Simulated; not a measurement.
# Sb2Ru (Pnnm): equation of state with a fit

Where is the equilibrium volume of Sb2Ru (Pnnm), and how stiff is it? A script is to give an equation of state with a fit; the system is Sb2Ru (Pnnm).

Program: an electronic-structure code, driven from Python. Level of theory: DFT PBEsol, plane waves, PAW. These are calculated values, not measurements.

## 1. The structure

The structure is orthorhombic, space group Pnnm (No. 58). The conventional cell has a = 5.951 Å, b = 6.674 Å, c = 3.179 Å, α = 90.00°, β = 90.00°, γ = 90.00°. Sb (site symmetry m) has 3 Ru at 2.63 to 2.65 Å and 1 Sb at 2.86 Å in its first shell of neighbours. Ru (site symmetry 2/m) has 6 Sb at 2.63 to 2.65 Å in its first shell of neighbours.

The script holds or builds the structure itself.

## 2. Script

Input file eos_sb2ru.py:

```python
# -*- coding: utf-8 -*-
'''Equation of state of Sb2Ru.'''

import logging
import sys

import dft
import numpy as np
from pymatgen.analysis.eos import EOS

logging.basicConfig(stream=sys.stdout, format='%(levelname)s:%(name)s:%(message)s')
logger = logging.getLogger('sb2ru')
logger.setLevel(logging.INFO)

VECTORS = np.array([
    [5.9514, 0.0, 0.0],
    [0.0, 6.6743, 0.0],
    [0.0, 0.0, 3.179],
])
SITES = [
    ('Sb', (0.1812, 0.359, 0.0)),
    ('Sb', (0.8188, 0.641, 0.0)),
    ('Sb', (0.6812, 0.141, 0.5)),
    ('Sb', (0.3188, 0.859, 0.5)),
    ('Ru', (0.0, 0.0, 0.0)),
    ('Ru', (0.5, 0.5, 0.5)),
]


def make_crystal(cell):
    crystal = dft.Crystal(lattice=dft.Lattice.of(cell))
    for symbol, position in SITES:
        crystal = crystal.atom(symbol, position)
    return crystal


def main():
    # scale the volume, keep shape and fractions
    volumes, energies = [], []
    for scale in np.linspace(0.88, 1.12, 7):
        cell = VECTORS * scale ** (1 / 3)
        calculation = (
            make_crystal(cell).calculation()
            .functional('pbesol')
            .basis(31 * dft.Ry)
            .occupations('cold')
            .scf(tolerance=1e-09, max_iterations=60)
            .kpoints(5, 4, 9)
        )
        rep = calculation.run(threads=1, pin='off').report
        volumes.append(abs(np.linalg.det(cell)) / len(SITES))
        energies.append(rep['free_energy_ev'] / len(SITES))
        logger.info(f'V = {volumes[-1]:8.4f} A^3/atom  F = {energies[-1]:.5f} eV/atom')

    for form in ['vinet', 'murnaghan', 'pourier_tarantola']:
        fit = EOS(eos_name=form).fit(volumes, energies)
        logger.info(f'{form:18s} V0 {fit.v0:8.4f} A^3/atom  B0 {fit.b0_GPa:7.1f} GPa  B1 {fit.b1:5.2f}')


if __name__ == '__main__':
    main()
```

## 3. The calls as engine input

The engine receives this input (first run):

```yaml
crystal:
  lattice:
    - [5.703131227464691, 0.0, 0.0]
    - [0.0, 6.395874710398828, 0.0]
    - [0.0, 0.0, 3.046384745120518]
  atoms:
    - { symbol: Sb, position: [0.1812, 0.359, 0.0] }
    - { symbol: Sb, position: [0.8188, 0.641, 0.0] }
    - { symbol: Sb, position: [0.6812, 0.141, 0.5] }
    - { symbol: Sb, position: [0.3188, 0.859, 0.5] }
    - { symbol: Ru, position: [0.0, 0.0, 0.0] }
    - { symbol: Ru, position: [0.5, 0.5, 0.5] }
basis:
  ecutwfc: 421.77648681281397
kpoints:
  mp_grid:
    grid: [5, 4, 9]
hamiltonian:
  xc: pbesol
scf:
  max_iter: 60
  convergence:
    dr2_threshold: 1.0e-09
  occupations:
    method: cold
```

## 4. Launch

The run is started by

```bash
$ python eos_sb2ru.py
```

Standard output:

```text
INFO:sb2ru:V =  18.5202 A^3/atom  F = -6210.98750 eV/atom
RunWarning: on these k-points the computed levels leave a gap of 0.1730 eV at the electron count, 1.7 widths of the cold smearing (0.1000 eV); against the step filling of these same bands (every level under the gap full, every level over it empty) smearing changes F+E_penalty+E_count by +0.931 meV and its σ→0 estimate by +0.409 meV; at least one of the two is larger in size than the energy [...]
INFO:sb2ru:V =  19.3621 A^3/atom  F = -6211.08278 eV/atom
INFO:sb2ru:V =  20.2039 A^3/atom  F = -6211.13274 eV/atom
INFO:sb2ru:V =  21.0457 A^3/atom  F = -6211.14682 eV/atom
INFO:sb2ru:V =  21.8876 A^3/atom  F = -6211.13250 eV/atom
INFO:sb2ru:V =  22.7294 A^3/atom  F = -6211.09594 eV/atom
INFO:sb2ru:V =  23.5712 A^3/atom  F = -6211.04156 eV/atom
INFO:sb2ru:vinet              V0  21.0100 A^3/atom  B0   135.6 GPa  B1  4.87
INFO:sb2ru:murnaghan          V0  21.0118 A^3/atom  B0   134.3 GPa  B1  4.81
INFO:sb2ru:pourier_tarantola  V0  21.0096 A^3/atom  B0   136.4 GPa  B1  4.87
```

(Warnings from the package without file and line, shortened, repeats left out.)

Run time: 2.7 min. Hardware: 1 thread of Arm Neoverse V1, shared host; peak memory 0.68 GiB.

## 5. Inputs of later runs

The engine's inputs for some of the other runs:

Run 2, against run 1:

```diff
@@ -3,3 +3,3 @@
-    - [5.703131227464691, 0.0, 0.0]
-    - [0.0, 6.395874710398828, 0.0]
-    - [0.0, 0.0, 3.046384745120518]
+    - [5.7882651403589, 0.0, 0.0]
+    - [0.0, 6.491349602832511, 0.0]
+    - [0.0, 0.0, 3.091859878549743]
```

Run 3, against run 1:

```diff
@@ -3,3 +3,3 @@
-    - [5.703131227464691, 0.0, 0.0]
-    - [0.0, 6.395874710398828, 0.0]
-    - [0.0, 0.0, 3.046384745120518]
+    - [5.870965815668144, 0.0, 0.0]
+    - [0.0, 6.5840956990815425, 0.0]
+    - [0.0, 0.0, 3.1360352737186257]
```

Run 6, against run 1:

```diff
@@ -3,3 +3,3 @@
-    - [5.703131227464691, 0.0, 0.0]
-    - [0.0, 6.395874710398828, 0.0]
-    - [0.0, 0.0, 3.046384745120518]
+    - [6.106050509431016, 0.0, 0.0]
+    - [0.0, 6.847735476542566, 0.0]
+    - [0.0, 0.0, 3.2616081206911316]
```

## 6. The runs side by side

From the records of these 7 runs:

```csv
run,volume (Å³/atom),energy from run 4 (meV/atom),SCF cycles,CPU time (s)
1,18.520,159.32,7,15
2,19.362,64.04,7,16
3,20.204,14.08,7,16
4,21.046,0.00,7,16
5,21.888,14.32,10,22
6,22.729,50.88,13,35
7,23.571,105.26,13,36
```

Energies are free energies F = E - TS of the smeared occupations. 

## 7. Results

```
                      quantity            value
                 runs compared                7
               range of energy  159.32 meV/atom
lowest point, volume (Å³/atom)           21.046
```

What this shows: A third-order Birch-Murnaghan fit through the 7 points (the script's own form differs a little) has its minimum at 21.01 Å³ an atom, 0.2 % below the typed cell, with a bulk modulus of 135 GPa and dB/dP = 4.9. From that minimum the energy rises by 159.3 meV an atom on the compressed side and 105.3 meV on the expanded side. What to keep in mind:
- Spin is left out of this run.
- Shape and fractional positions are held along the curve, so the bulk modulus is an upper value where they are free to relax.
- Cold and Methfessel-Paxton smearing aren't meant for a gap as narrow as their width.
